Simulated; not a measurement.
**BeTe (F-43m): band gap under exact exchange from a Python script**

How does exact exchange change the gap of BeTe (F-43m)? The task is the band gap under exact exchange, for BeTe (F-43m).

The COD entry's cell or inner coordinates are ideal or old and differ from later refinements, so a difference from it is no clean test against experiment.

Program: an electronic-structure code, driven from Python. The levels of theory stand in the script. These are calculated values, not measurements.

### 1 The system

It takes space group F-43m (No. 216, cubic). The conventional cell has a = 5.540 Å, b = 5.540 Å, c = 5.540 Å, α = 90.00°, β = 90.00°, γ = 90.00°. Be (site symmetry -43m) is surrounded by 4 Te at 2.40 Å. Te (site symmetry -43m) has 4 Be at 2.40 Å as nearest neighbours.

The script reads bete.cif:

```cif
data_BeTe
_cell_length_a 3.917372
_cell_length_b 3.917372
_cell_length_c 3.917372
_cell_angle_alpha 60.00000
_cell_angle_beta 60.00000
_cell_angle_gamma 60.00000
_symmetry_space_group_name_H-M 'P 1'
_symmetry_Int_Tables_number 1
loop_
_symmetry_equiv_pos_as_xyz
'x, y, z'
loop_
_atom_site_label
_atom_site_type_symbol
_atom_site_fract_x
_atom_site_fract_y
_atom_site_fract_z
Be1 Be    0.000000    0.000000    0.000000
Te2 Te    0.250000    0.250000    0.250000
```

### 2 Script

Input file run_hybrid.py:

```python
import dft as az
from ase.io import read
import numpy as np


def count_gap(report):
    # lowest empty less highest filled band, counting bands; zero where they overlap
    return max(report.get("gap_by_band_count_ev") or 0.0, 0.0)


def main() -> None:
    atoms = read("bete.cif")
    xtal = az.Crystal.from_ase(atoms)

    job = (
        xtal.calculation()
        .occupations(az.OccupationsMethod.FERMI_DIRAC, width=0.05)
        .kpoints(spacing=0.47)
        .band_table()
    )
    rows = []
    for value in ["pbe", "hse06", "b3lyp"]:
        summary = job.functional(value).run(threads=1).report
        width = summary["fermi_energy_ev"] - min(e for e in summary["eigenvalues_ev"][0] if e > summary["fermi_energy_ev"] - 10)
        rows.append((value, count_gap(summary), width, summary.get("hybrid", {}).get("n_outer", 0), summary["n_iterations"]))
    print("    functional  gap by band count eV  E_F less lowest level within 10 eV (first k)  exchange loops      iterations")
    for row in rows:
        print(f"{str(row[0]):>14s}  {row[1]:20.3f}  {row[2]:44.3f}  {row[3]:14d}  {row[4]:14d}")


if __name__ == "__main__":
    main()
```

### 3 The calls as engine input

The package turns the script's settings into the engine's input (first run):

```yaml
crystal:
  lattice:
    - [3.917372, 0.0, 0.0]
    - [1.9586860000000004, 3.392543668073854, 0.0]
    - [1.9586860000000004, 1.1308478893579514, 3.198520844222007]
  atoms:
    - { symbol: Be, position: [0.0, 0.0, 0.0] }
    - { symbol: Te, position: [0.24999999999999997, 0.25000000000000006, 0.25] }
kpoints:
  mp_grid:
    kspacing: 0.47
hamiltonian:
  xc: pbe
scf:
  occupations:
    method: fermi_dirac
    width: 0.05
output:
  eigenvalues: true
```

### 4 Running it

The run is started by

```bash
$ python run_hybrid.py
```

The program printed:

```text
DeckWarning: basis.ecutwfc = 420 eV, auto-derived from the records' recommended cutoffs: set by Be (normal level)
    functional  gap by band count eV  E_F less lowest level within 10 eV (first k)  exchange loops      iterations
           pbe                 1.980                                         0.973               0               8
         hse06                 2.663                                         1.314               2              10
         b3lyp                 3.317                                         1.641               2              10
```

(Warnings from the package without file and line.)

Run time: 30 s. Hardware: 1 thread of Arm Neoverse V1, shared host; peak memory 1 GiB.

### 5 Inputs of later runs

The engine's inputs for the other runs:

Run 2, against run 1:

```diff
@@ -13 +13 @@
-  xc: pbe
+  xc: hse06
```

Run 3, against run 1:

```diff
@@ -13 +13 @@
-  xc: pbe
+  xc: b3lyp
```

### 6 The runs side by side

One row for each of the 3 runs:

| run | functional | energy (eV/atom) | gap on the mesh (eV) | SCF cycles | CPU time (s) |
| --- | --- | --- | --- | --- | --- |
| 1 | pbe | -3536.6925 | 1.98 | 8 | 0.9 |
| 2 | hse06 | -3539.0726 | 2.66 | 10 | 13 |
| 3 | b3lyp | -3544.6466 | 3.32 | 10 | 13 |

Totals under unlike functionals or potentials can't be compared directly.

### 7 Results

| quantity | value |
| --- | --- |
| runs compared | 3 |
| gap on the mesh | 1.98 (pbe) to 3.32 eV (b3lyp) |

In words: PBE gives 1.98 eV, HSE06 gives 2.66 eV and B3LYP gives 3.32 eV. The widest is 1.34 eV above the narrowest. Reading the output:
- Along an axis with an odd division the mesh misses the point at one half; a gap read on a finite mesh is an upper bound on this functional's gap.
- The computed bands are complete only to about 3.2 eV above the Fermi level.
- Of the deposited cell: the entry's cell lengths or inner coordinates differ somewhat from later room-temperature determinations.
- Gaps and levels are Kohn-Sham values on a finite set of k-points, without spin-orbit coupling.
- Gaps are read on a coarse mesh, so the true band edges can lie between its points. Spin-orbit coupling is left out, which matters for heavy elements.
